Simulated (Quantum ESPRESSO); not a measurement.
# Al2Pd under changes of volume

One of the cells (17.107 Å³/atom); the others are scaled copies at fixed shape and fractional positions:

```
CELL_PARAMETERS angstrom
0.00000 2.94954 2.94954
2.94954 0.00000 2.94954
2.94954 2.94954 0.00000
ATOMIC_POSITIONS crystal
Pd 0.00000 0.00000 0.00000
Al 0.75000 0.75000 0.75000
Al 0.25000 0.25000 0.25000
```

The cell comes from a database or a generator and needn't be the stable form of this composition.

| Item | Value |
| --- | --- |
| Program | Quantum ESPRESSO 7.5 |
| Functional | r2SCAN |
| Potentials or basis | SG15 PBE 1.2 |
| Cutoff | 1020 eV |
| Density cutoff | 4082 eV |
| k mesh | 5 × 5 × 5 |
| Occupations | fermi-dirac, width 0.05 eV |
| Spin | no spin polarisation |

```tsv
volume (Å³/atom)	energy over the lowest point (meV/atom)	pressure (GPa)
16.080	?	?
16.423	13.74	6.0
16.765	4.02	3.2
17.107	0.00	0.7
17.449	1.07	-1.6
17.791	6.70	-3.7
18.133	16.37	-5.5
```

Q: What does the run at 16.080 Å³/atom give?

A: Energy over the lowest point 29.84 meV/atom; pressure 9.2 GPa.

Worked out: A Birch-Murnaghan fit of order 3 (a polynomial in V^(-2/3)) to the other rows has its minimum at 17.20 Å³/atom with B0 = V·E''(V) = 116 GPa and B' = 4.7. It gives 29.92 meV/atom at 16.080 Å³/atom, against the run's 29.84, and -dE/dV = 9.2 GPa, against 9.2.

Energies are extrapolated to zero smearing.

Caveats: all runs use coarse meshes; the potentials were made for another functional, which shifts forces and pressure.

Run times: 7 timed runs behind this (r2SCAN single point; inputs of 3 atoms) took 3.3 to 4.1 min of wall time each (median 3.4 min), on 2 MPI ranks of Arm Neoverse V2. Launch command: `OMP_NUM_THREADS=1 mpirun -n 2 pw.x -nk 2 -in pw.in > pw.out`. The hosts were shared with other jobs, which can slow a run.
